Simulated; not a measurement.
**HfTeSe under changes of volume**

One of the cells (29.480 Å³/atom); the others are scaled copies at fixed shape and fractional positions:

```
Hf Te Se
1.0
     3.88401    0.00000    0.00000
    -1.94201    3.36365    0.00000
     0.00000    0.00000    6.76958
Hf Te Se
1 1 1
Direct
  0.00000 0.00000 0.98177
  0.66667 0.33333 0.25072
  0.33333 0.66667 0.76752
```

The cell comes from a database or a generator and needn't be the stable form of this composition.

* Program: an electronic-structure code
* Functional: PBEsol
* Potentials or basis: all-electron LAPW, scalar-relativistic
* Basis error allowed: 0.001 eV/atom
* k mesh: 8 × 8 × 4
* Occupations: fermi-dirac, width 0.05 eV
* Spin: no spin polarisation

| volume (Å³/atom) | energy over the lowest point (meV/atom) | pressure (GPa) | largest force (eV/Å) |
| --- | --- | --- | --- |
| 27.712 | 6.93 | 2.6 | 0.835 |
| 28.301 | ? | ? | ? |
| 28.891 | 0.00 | -0.5 | 0.309 |
| 29.480 | 4.44 | -1.8 | 0.096 |
| 30.070 | 13.44 | -3.0 | 0.221 |
| 30.660 | 26.56 | -4.1 | 0.402 |
| 31.249 | 43.37 | -5.1 | 0.571 |

Question: What does the run at 28.301 Å³/atom give?

Answer: Energy over the lowest point 0.63 meV/atom; pressure 0.9 GPa; largest force 0.564 eV/Å.

Worked out: A Birch-Murnaghan fit of order 3 (a polynomial in V^(-2/3)) to the other rows has its minimum at 28.66 Å³/atom with B0 = V·E''(V) = 70 GPa and B' = 4.1 at fixed shape and positions, which overstates the stiffness. It gives 0.65 meV/atom at 28.301 Å³/atom, against the run's 0.63, and -dE/dV = 0.9 GPa, against 0.9.

Energies are extrapolated to zero smearing.

Caveats: this functional lacks dispersion, which binds the layers, so the pressure and a relaxed spacing across them are unreliable.

Timing: 7 timed runs behind this (PBEsol single point; inputs of 3 atoms) took 37 to 41 s of wall time each (median 40 s), on 2 threads of Arm Neoverse V1. Launch command: `dft run input.yaml --threads 2 --pin off --max-ram 8192MiB --backend cpu --events-out ev --progress --plain --runs-dir out`. The hosts were shared, and the program was a development build.
